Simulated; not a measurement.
**ScO (quartet): PBE, BLYP, r2SCAN, B97M-V, PBE0, B3LYP over vertical spin and charge gaps, def2-QZVPP**

How well do these functionals follow the top wave-function level for ScO (quartet) over vertical spin and charge gaps?

Computed with an electronic-structure code, Gaussian basis. Level: def2-QZVPP, all electrons in the functionals.

To be run: PBE, BLYP, r2SCAN, B97M-V, PBE0, B3LYP, at charge 0, quartet; charge 0, doublet; charge 0, sextet; charge 1, triplet; charge 1, quintet.

### Step 1. The geometry

The geometry is a PBE0/def2-TZVP stationary point (not a proven minimum).

2 atoms, charge 0, spin multiplicity 4.

Atoms are counted from 1 here; the program's logs count them from 0.

Bond lengths: Sc1–O2 1.945 Å.

No dispersion term is added; B97M-V holds VV10 nonlocal correlation. B3LYP takes the VWN-RPA correlation.

The geometry shown and the zero of energy belong to the point charge 0, quartet. The yardstick, UCCSD(T), and other wave-function levels (R restricted, U unrestricted, valence and pair active spaces) come from earlier runs.

### Step 2. PBE, charge 0, quartet

Contents of in.yaml:

```yaml
crystal:
  periodic: [false, false, false]
  atoms:
    - {symbol: Sc, position_ang: [0.000000, 0.000000, 0.000000]}
    - {symbol: O, position_ang: [0.000000, 0.000000, 1.944800]}
basis:
  gaussian: {orbitals: "def2-QZVPP.json"}
magnetization: {spin_polarized: true, initial_magnetization: 3}
hamiltonian: {xc: {name: PBE}}
output: {orbitals: {seedname: orbitals}}
```

The run is started by

```console
dft run in.yaml --threads 2 --pin off --events-out ev --progress --plain --max-ram 24576MiB --backend cuda --devices 0, --max-vram 18GiB
```

Standard output (excerpt; [...] marks lines left out):

```text
Functional definition: PBE
  name "PBE"
  cite "Perdew, Burke & Ernzerhof, Phys. Rev. Lett. 77, 3865 (1996) doi:10.1103/PhysRevLett.77.3865"
  parent pbe
[...]
623 factors; their error is unknown
[...]
mean field -22737.11712357 eV, -835.5736425198 hartree, gradient 4.7e-6 eV, S^2 3.752043; 12 other end points of the search recorded, 0 dependent functions left out
reference -22737.11716909 eV, -835.5736441925 hartree; 16, 13 occupied and 134, 137 virtual orbitals, 623 factors
Total energy: -22737.11716909 eV, -835.5736441925 hartree
```

Run time: 25 s. Hardware: 1 × H100 (card shared with other runs) with 2 threads of AMD EPYC 7R13, shared host; peak host memory 0.81 GiB.

From the report: ⟨S²⟩ of the determinant 3.752 (pure quartet: 3.75).

### Step 3. PBE, charge 0, doublet

in.yaml, as its differences from that of step 2:

```diff
@@ -7,3 +7,3 @@
   gaussian: {orbitals: "def2-QZVPP.json"}
-magnetization: {spin_polarized: true, initial_magnetization: 3}
+magnetization: {spin_polarized: true, initial_magnetization: 1}
 hamiltonian: {xc: {name: PBE}}
```

The command is unchanged.

Standard output (excerpt; [...] marks lines left out):

```text
Functional definition: PBE
  name "PBE"
  cite "Perdew, Burke & Ernzerhof, Phys. Rev. Lett. 77, 3865 (1996) doi:10.1103/PhysRevLett.77.3865"
  parent pbe
[...]
623 factors; their error is unknown
[...]
mean field -22739.50328049 eV, -835.6613321690 hartree, gradient 1.1e-5 eV, S^2 0.757068; 8 other end points of the search recorded, 0 dependent functions left out
reference -22739.50332638 eV, -835.6613338554 hartree; 15, 14 occupied and 135, 136 virtual orbitals, 623 factors
Total energy: -22739.50332638 eV, -835.6613338554 hartree
```

It took 4.5 s on 1 × H100 (card shared with other runs) with 2 threads of AMD EPYC 7R13, shared host; peak host memory 0.8 GiB.

From the report: ⟨S²⟩ of the determinant 0.757 (pure doublet: 0.75).

From charge 0, quartet: -55.0 kcal/mol.

### Step 4. PBE, charge 0, sextet

in.yaml, as its differences from that of step 3:

```diff
@@ -7,3 +7,3 @@
   gaussian: {orbitals: "def2-QZVPP.json"}
-magnetization: {spin_polarized: true, initial_magnetization: 1}
+magnetization: {spin_polarized: true, initial_magnetization: 5}
 hamiltonian: {xc: {name: PBE}}
```

Same command.

Standard output (excerpt; [...] marks lines left out):

```text
Functional definition: PBE
  name "PBE"
  cite "Perdew, Burke & Ernzerhof, Phys. Rev. Lett. 77, 3865 (1996) doi:10.1103/PhysRevLett.77.3865"
  parent pbe
[...]
623 factors; their error is unknown
[...]
mean field -22731.04101211 eV, -835.3503495419 hartree, gradient 5.7e-6 eV, S^2 8.752841; 15 other end points of the search recorded, 0 dependent functions left out
reference -22731.04105794 eV, -835.3503512261 hartree; 17, 12 occupied and 133, 138 virtual orbitals, 623 factors
Total energy: -22731.04105794 eV, -835.3503512261 hartree
```

Wall time 15 s (1 × H100 (card shared with other runs) with 2 threads of AMD EPYC 7R13, shared host); peak host memory 0.82 GiB.

From the report: ⟨S²⟩ of the determinant 8.753 (pure sextet: 8.75).

From charge 0, quartet: +140.1 kcal/mol.

### Step 5. PBE, charge 1, triplet

in.yaml, as its differences from that of step 4:

```diff
@@ -7,3 +7,4 @@
   gaussian: {orbitals: "def2-QZVPP.json"}
-magnetization: {spin_polarized: true, initial_magnetization: 5}
+total_charge: 1
+magnetization: {spin_polarized: true, initial_magnetization: 2}
 hamiltonian: {xc: {name: PBE}}
```

Same command.

Standard output (excerpt; [...] marks lines left out):

```text
Functional definition: PBE
  name "PBE"
  cite "Perdew, Burke & Ernzerhof, Phys. Rev. Lett. 77, 3865 (1996) doi:10.1103/PhysRevLett.77.3865"
  parent pbe
[...]
623 factors; their error is unknown
[...]
mean field -22730.73313281 eV, -835.3390351864 hartree, gradient 5.5e-6 eV, S^2 2.002707; 14 other end points of the search recorded, 0 dependent functions left out
reference -22730.73318200 eV, -835.3390369942 hartree; 15, 13 occupied and 135, 137 virtual orbitals, 623 factors
Total energy: -22730.73318200 eV, -835.3390369942 hartree
```

Run time: 6 s. Hardware: 1 × H100 (card shared with other runs) with 2 threads of AMD EPYC 7R13, shared host; peak host memory 0.81 GiB.

From the report: ⟨S²⟩ of the determinant 2.003 (pure triplet: 2.00).

From charge 0, quartet: +147.2 kcal/mol.

### Step 6. PBE, charge 1, quintet

in.yaml, as its differences from that of step 5:

```diff
@@ -8,3 +8,3 @@
 total_charge: 1
-magnetization: {spin_polarized: true, initial_magnetization: 2}
+magnetization: {spin_polarized: true, initial_magnetization: 4}
 hamiltonian: {xc: {name: PBE}}
```

Launched as before.

Standard output (excerpt; [...] marks lines left out):

```text
Functional definition: PBE
  name "PBE"
  cite "Perdew, Burke & Ernzerhof, Phys. Rev. Lett. 77, 3865 (1996) doi:10.1103/PhysRevLett.77.3865"
  parent pbe
[...]
623 factors; their error is unknown
[...]
mean field -22726.18884044 eV, -835.1720355222 hartree, gradient 6.4e-6 eV, S^2 6.002884; 13 other end points of the search recorded, 0 dependent functions left out
reference -22726.18889017 eV, -835.1720373496 hartree; 16, 12 occupied and 134, 138 virtual orbitals, 623 factors
Total energy: -22726.18889017 eV, -835.1720373496 hartree
```

Run time: 9 s. Hardware: 1 × H100 (card shared with other runs) with 2 threads of AMD EPYC 7R13, shared host; peak host memory 0.81 GiB.

From the report: ⟨S²⟩ of the determinant 6.003 (pure quintet: 6.00).

From charge 0, quartet: +252.0 kcal/mol.

### Step 7. BLYP, charge 0, quartet

Contents of in.yaml:

```yaml
crystal:
  periodic: [false, false, false]
  atoms:
    - {symbol: Sc, position_ang: [0.000000, 0.000000, 0.000000]}
    - {symbol: O, position_ang: [0.000000, 0.000000, 1.944800]}
basis:
  gaussian: {orbitals: "def2-QZVPP.json"}
magnetization: {spin_polarized: true, initial_magnetization: 3}
hamiltonian: {xc: {name: BLYP}}
```

Same command.

Standard output (excerpt; [...] marks lines left out):

```text
Functional definition: BLYP
  name "BLYP"
  cite "Becke, Phys. Rev. A 38, 3098 (1988) doi:10.1103/PhysRevA.38.3098"
  cite "Lee, Yang & Parr, Phys. Rev. B 37, 785 (1988) doi:10.1103/PhysRevB.37.785"
[...]
623 factors; their error is unknown
[...]
mean field -22745.72419455 eV, -835.8899465442 hartree, gradient 5.2e-6 eV, S^2 3.752266; 17 other end points of the search recorded, 0 dependent functions left out
reference -22745.72444629 eV, -835.8899557953 hartree; 16, 13 occupied and 134, 137 virtual orbitals, 623 factors
Total energy: -22745.72444629 eV, -835.8899557953 hartree
```

Run time: 33 s. Hardware: 1 × H100 (card shared with other runs) with 2 threads of AMD EPYC 7R13, shared host; peak host memory 0.81 GiB.

From the report: ⟨S²⟩ of the determinant 3.752 (pure quartet: 3.75).

### Step 8. BLYP, charge 0, doublet

in.yaml, as its differences from that of step 7:

```diff
@@ -7,3 +7,3 @@
   gaussian: {orbitals: "def2-QZVPP.json"}
-magnetization: {spin_polarized: true, initial_magnetization: 3}
+magnetization: {spin_polarized: true, initial_magnetization: 1}
 hamiltonian: {xc: {name: BLYP}}
```

The command is unchanged.

Standard output (excerpt; [...] marks lines left out):

```text
Functional definition: BLYP
  name "BLYP"
  cite "Becke, Phys. Rev. A 38, 3098 (1988) doi:10.1103/PhysRevA.38.3098"
  cite "Lee, Yang & Parr, Phys. Rev. B 37, 785 (1988) doi:10.1103/PhysRevB.37.785"
[...]
623 factors; their error is unknown
[...]
mean field -22748.12766501 eV, -835.9782724546 hartree, gradient 5.0e-6 eV, S^2 0.753361; 9 other end points of the search recorded, 0 dependent functions left out
reference -22748.12791911 eV, -835.9782817923 hartree; 15, 14 occupied and 135, 136 virtual orbitals, 623 factors
Total energy: -22748.12791911 eV, -835.9782817923 hartree
```

Wall time 6 s (1 × H100 (card shared with other runs) with 2 threads of AMD EPYC 7R13, shared host); peak host memory 0.8 GiB.

From the report: ⟨S²⟩ of the determinant 0.753 (pure doublet: 0.75).

From charge 0, quartet: -55.4 kcal/mol.

### Step 9. BLYP, charge 0, sextet

in.yaml, as its differences from that of step 8:

```diff
@@ -7,3 +7,3 @@
   gaussian: {orbitals: "def2-QZVPP.json"}
-magnetization: {spin_polarized: true, initial_magnetization: 1}
+magnetization: {spin_polarized: true, initial_magnetization: 5}
 hamiltonian: {xc: {name: BLYP}}
```

Launched as before.

Standard output (excerpt; [...] marks lines left out):

```text
Functional definition: BLYP
  name "BLYP"
  cite "Becke, Phys. Rev. A 38, 3098 (1988) doi:10.1103/PhysRevA.38.3098"
  cite "Lee, Yang & Parr, Phys. Rev. B 37, 785 (1988) doi:10.1103/PhysRevB.37.785"
[...]
623 factors; their error is unknown
[...]
mean field -22739.50028070 eV, -835.6612219290 hartree, gradient 5.7e-6 eV, S^2 8.752954; 11 other end points of the search recorded, 0 dependent functions left out
reference -22739.50054406 eV, -835.6612316073 hartree; 17, 12 occupied and 133, 138 virtual orbitals, 623 factors
Total energy: -22739.50054406 eV, -835.6612316073 hartree
```

Wall time 15 s (1 × H100 (card shared with other runs) with 2 threads of AMD EPYC 7R13, shared host); peak host memory 0.82 GiB.

From the report: ⟨S²⟩ of the determinant 8.753 (pure sextet: 8.75).

From charge 0, quartet: +143.5 kcal/mol.

### Step 10. BLYP, charge 1, triplet

in.yaml, as its differences from that of step 9:

```diff
@@ -7,3 +7,4 @@
   gaussian: {orbitals: "def2-QZVPP.json"}
-magnetization: {spin_polarized: true, initial_magnetization: 5}
+total_charge: 1
+magnetization: {spin_polarized: true, initial_magnetization: 2}
 hamiltonian: {xc: {name: BLYP}}
```

Launched as before.

Standard output (excerpt; [...] marks lines left out):

```text
Functional definition: BLYP
  name "BLYP"
  cite "Becke, Phys. Rev. A 38, 3098 (1988) doi:10.1103/PhysRevA.38.3098"
  cite "Lee, Yang & Parr, Phys. Rev. B 37, 785 (1988) doi:10.1103/PhysRevB.37.785"
[...]
623 factors; their error is unknown
[...]
mean field -22739.39074500 eV, -835.6571965660 hartree, gradient 2.3e-6 eV, S^2 2.003024; 15 other end points of the search recorded, 0 dependent functions left out
reference -22739.39102809 eV, -835.6572069695 hartree; 15, 13 occupied and 135, 137 virtual orbitals, 623 factors
Total energy: -22739.39102809 eV, -835.6572069695 hartree
```

It took 5.5 s on 1 × H100 (card shared with other runs) with 2 threads of AMD EPYC 7R13, shared host; peak host memory 0.81 GiB.

From the report: ⟨S²⟩ of the determinant 2.003 (pure triplet: 2.00).

From charge 0, quartet: +146.1 kcal/mol.

### Step 11. BLYP, charge 1, quintet

in.yaml, as its differences from that of step 10:

```diff
@@ -8,3 +8,3 @@
 total_charge: 1
-magnetization: {spin_polarized: true, initial_magnetization: 2}
+magnetization: {spin_polarized: true, initial_magnetization: 4}
 hamiltonian: {xc: {name: BLYP}}
```

Launched as before.

Standard output (excerpt; [...] marks lines left out):

```text
Functional definition: BLYP
  name "BLYP"
  cite "Becke, Phys. Rev. A 38, 3098 (1988) doi:10.1103/PhysRevA.38.3098"
  cite "Lee, Yang & Parr, Phys. Rev. B 37, 785 (1988) doi:10.1103/PhysRevB.37.785"
[...]
623 factors; their error is unknown
[...]
mean field -22734.81058992 eV, -835.4888789713 hartree, gradient 1.2e-5 eV, S^2 6.002962; 8 other end points of the search recorded, 0 dependent functions left out
reference -22734.81086167 eV, -835.4888889580 hartree; 16, 12 occupied and 134, 138 virtual orbitals, 623 factors
Total energy: -22734.81086167 eV, -835.4888889580 hartree
```

Run time: 18 s. Hardware: 1 × H100 (card shared with other runs) with 2 threads of AMD EPYC 7R13, shared host; peak host memory 0.81 GiB.

From the report: ⟨S²⟩ of the determinant 6.003 (pure quintet: 6.00).

From charge 0, quartet: +251.7 kcal/mol.

### Step 12. r2SCAN, charge 0, quartet

Contents of in.yaml:

```yaml
crystal:
  periodic: [false, false, false]
  atoms:
    - {symbol: Sc, position_ang: [0.000000, 0.000000, 0.000000]}
    - {symbol: O, position_ang: [0.000000, 0.000000, 1.944800]}
basis:
  gaussian: {orbitals: "def2-QZVPP.json"}
magnetization: {spin_polarized: true, initial_magnetization: 3}
hamiltonian: {xc: {name: r2SCAN}}
```

The command is unchanged.

Standard output (excerpt; [...] marks lines left out):

```text
Functional definition: r2SCAN
  name "r2SCAN"
  cite "Furness, Kaplan, Ning, Perdew & Sun, J. Phys. Chem. Lett. 11, 8208 (2020) doi:10.1021/acs.jpclett.0c02405"
  cite "Furness, Kaplan, Ning, Perdew & Sun, J. Phys. Chem. Lett. 11, 9248 (2020) doi:10.1021/acs.jpclett.0c03077"
  parent r2scan
[...]
623 factors; their error is unknown
[...]
mean field -22743.47586777 eV, -835.8073220590 hartree, gradient 4.3e-6 eV, S^2 3.754106; 17 other end points of the search recorded, 0 dependent functions left out
reference -22743.47589350 eV, -835.8073230046 hartree; 16, 13 occupied and 134, 137 virtual orbitals, 623 factors
Total energy: -22743.47589350 eV, -835.8073230046 hartree
```

It took 11 s on 1 × H100 (card shared with other runs) with 2 threads of AMD EPYC 7R13, shared host; peak host memory 0.84 GiB.

From the report: ⟨S²⟩ of the determinant 3.754 (pure quartet: 3.75).

### Step 13. r2SCAN, charge 0, doublet

in.yaml, as its differences from that of step 12:

```diff
@@ -7,3 +7,3 @@
   gaussian: {orbitals: "def2-QZVPP.json"}
-magnetization: {spin_polarized: true, initial_magnetization: 3}
+magnetization: {spin_polarized: true, initial_magnetization: 1}
 hamiltonian: {xc: {name: r2SCAN}}
```

Launched as before.

Standard output (excerpt; [...] marks lines left out):

```text
Functional definition: r2SCAN
  name "r2SCAN"
  cite "Furness, Kaplan, Ning, Perdew & Sun, J. Phys. Chem. Lett. 11, 8208 (2020) doi:10.1021/acs.jpclett.0c02405"
  cite "Furness, Kaplan, Ning, Perdew & Sun, J. Phys. Chem. Lett. 11, 9248 (2020) doi:10.1021/acs.jpclett.0c03077"
  parent r2scan
[...]
623 factors; their error is unknown
[...]
mean field -22745.29878234 eV, -835.8743129337 hartree, gradient 7.4e-6 eV, S^2 0.761087; 11 other end points of the search recorded, 0 dependent functions left out
reference -22745.29880941 eV, -835.8743139286 hartree; 15, 14 occupied and 135, 136 virtual orbitals, 623 factors
Total energy: -22745.29880941 eV, -835.8743139286 hartree
```

Wall time 8 s (1 × H100 (card shared with other runs) with 2 threads of AMD EPYC 7R13, shared host); peak host memory 0.84 GiB.

From the report: ⟨S²⟩ of the determinant 0.761 (pure doublet: 0.75).

From charge 0, quartet: -42.0 kcal/mol.

### Step 14. r2SCAN, charge 0, sextet

in.yaml, as its differences from that of step 13:

```diff
@@ -7,3 +7,3 @@
   gaussian: {orbitals: "def2-QZVPP.json"}
-magnetization: {spin_polarized: true, initial_magnetization: 1}
+magnetization: {spin_polarized: true, initial_magnetization: 5}
 hamiltonian: {xc: {name: r2SCAN}}
```

Launched as before.

Standard output (excerpt; [...] marks lines left out):

```text
Functional definition: r2SCAN
  name "r2SCAN"
  cite "Furness, Kaplan, Ning, Perdew & Sun, J. Phys. Chem. Lett. 11, 8208 (2020) doi:10.1021/acs.jpclett.0c02405"
  cite "Furness, Kaplan, Ning, Perdew & Sun, J. Phys. Chem. Lett. 11, 9248 (2020) doi:10.1021/acs.jpclett.0c03077"
  parent r2scan
[...]
623 factors; their error is unknown
[...]
mean field -22737.55913464 eV, -835.5898861268 hartree, gradient 4.0e-6 eV, S^2 8.755536; 11 other end points of the search recorded, 0 dependent functions left out
reference -22737.55916329 eV, -835.5898871798 hartree; 17, 12 occupied and 133, 138 virtual orbitals, 623 factors
Total energy: -22737.55916329 eV, -835.5898871798 hartree
```

Run time: 13 s. Hardware: 1 × H100 (card shared with other runs) with 2 threads of AMD EPYC 7R13, shared host; peak host memory 0.84 GiB.

From the report: ⟨S²⟩ of the determinant 8.756 (pure sextet: 8.75).

From charge 0, quartet: +136.4 kcal/mol.

### Step 15. r2SCAN, charge 1, triplet

in.yaml, as its differences from that of step 14:

```diff
@@ -7,3 +7,4 @@
   gaussian: {orbitals: "def2-QZVPP.json"}
-magnetization: {spin_polarized: true, initial_magnetization: 5}
+total_charge: 1
+magnetization: {spin_polarized: true, initial_magnetization: 2}
 hamiltonian: {xc: {name: r2SCAN}}
```

Same command.

Standard output (excerpt; [...] marks lines left out):

```text
Functional definition: r2SCAN
  name "r2SCAN"
  cite "Furness, Kaplan, Ning, Perdew & Sun, J. Phys. Chem. Lett. 11, 8208 (2020) doi:10.1021/acs.jpclett.0c02405"
  cite "Furness, Kaplan, Ning, Perdew & Sun, J. Phys. Chem. Lett. 11, 9248 (2020) doi:10.1021/acs.jpclett.0c03077"
  parent r2scan
[...]
623 factors; their error is unknown
[...]
mean field -22737.09330763 eV, -835.5727672999 hartree, gradient 2.1e-6 eV, S^2 2.004075; 18 other end points of the search recorded, 0 dependent functions left out
reference -22737.09332524 eV, -835.5727679470 hartree; 15, 13 occupied and 135, 137 virtual orbitals, 623 factors
Total energy: -22737.09332524 eV, -835.5727679470 hartree
```

Wall time 29 s (1 × H100 (card shared with other runs) with 2 threads of AMD EPYC 7R13, shared host); peak host memory 0.84 GiB.

From the report: ⟨S²⟩ of the determinant 2.004 (pure triplet: 2.00).

From charge 0, quartet: +147.2 kcal/mol.

### Step 16. r2SCAN, charge 1, quintet

in.yaml, as its differences from that of step 15:

```diff
@@ -8,3 +8,3 @@
 total_charge: 1
-magnetization: {spin_polarized: true, initial_magnetization: 2}
+magnetization: {spin_polarized: true, initial_magnetization: 4}
 hamiltonian: {xc: {name: r2SCAN}}
```

Launched as before.

Standard output (excerpt; [...] marks lines left out):

```text
Functional definition: r2SCAN
  name "r2SCAN"
  cite "Furness, Kaplan, Ning, Perdew & Sun, J. Phys. Chem. Lett. 11, 8208 (2020) doi:10.1021/acs.jpclett.0c02405"
  cite "Furness, Kaplan, Ning, Perdew & Sun, J. Phys. Chem. Lett. 11, 9248 (2020) doi:10.1021/acs.jpclett.0c03077"
  parent r2scan
[...]
623 factors; their error is unknown
[...]
mean field -22732.79856465 eV, -835.4149384067 hartree, gradient 1.8e-6 eV, S^2 6.005403; 11 other end points of the search recorded, 0 dependent functions left out
reference -22732.79858292 eV, -835.4149390781 hartree; 16, 12 occupied and 134, 138 virtual orbitals, 623 factors
Total energy: -22732.79858292 eV, -835.4149390781 hartree
```

It took 9.5 s on 1 × H100 (card shared with other runs) with 2 threads of AMD EPYC 7R13, shared host; peak host memory 0.84 GiB.

From the report: ⟨S²⟩ of the determinant 6.005 (pure quintet: 6.00).

From charge 0, quartet: +246.2 kcal/mol.

### Step 17. B97M-V, charge 0, quartet

Contents of in.yaml:

```yaml
crystal:
  periodic: [false, false, false]
  atoms:
    - {symbol: Sc, position_ang: [0.000000, 0.000000, 0.000000]}
    - {symbol: O, position_ang: [0.000000, 0.000000, 1.944800]}
basis:
  gaussian: {orbitals: "def2-QZVPP.json"}
magnetization: {spin_polarized: true, initial_magnetization: 3}
hamiltonian: {xc: {name: B97M-V}}
```

Launched as before.

Standard output (excerpt; [...] marks lines left out):

```text
Functional definition: B97M-V
  name "B97M-V"
  cite "Mardirossian & Head-Gordon, J. Chem. Phys. 142, 074111 (2015) doi:10.1063/1.4907719"
  cite "Becke, J. Chem. Phys. 107, 8554 (1997) doi:10.1063/1.475007"
  cite "Vydrov & Van Voorhis, J. Chem. Phys. 133, 244103 (2010) doi:10.1063/1.3521275"
  # Of w^i u^j: cxij and so on, Table III.
[...]
  gx(w, u) = cx00 + cx01*u + cx02*u^2 + (cx10 + cx11*u)*w
[...]
  gos(w, u) = cos00 + cos01*u + cos03*u^3 + cos10*w + cos32*w^3*u^2
[...]
      + integral(e_c_pw_mod_opposite_spin*gos(b97_w_opposite, b97_u_opposite)) + vv10(b, c)
623 factors; their error is unknown
[...]
mean field -22739.40838597 eV, -835.6578448599 hartree, gradient 1.8e-6 eV, S^2 3.754151; 17 other end points of the search recorded, 0 dependent functions left out
reference -22739.40844996 eV, -835.6578472113 hartree; 16, 13 occupied and 134, 137 virtual orbitals, 623 factors
Total energy: -22739.40844996 eV, -835.6578472113 hartree
```

Run time: 64 s. Hardware: 1 × H100 (card shared with other runs) with 2 threads of AMD EPYC 7R13, shared host; peak host memory 0.92 GiB.

From the report: ⟨S²⟩ of the determinant 3.754 (pure quartet: 3.75).

(Part 1 of 2 ends here.)
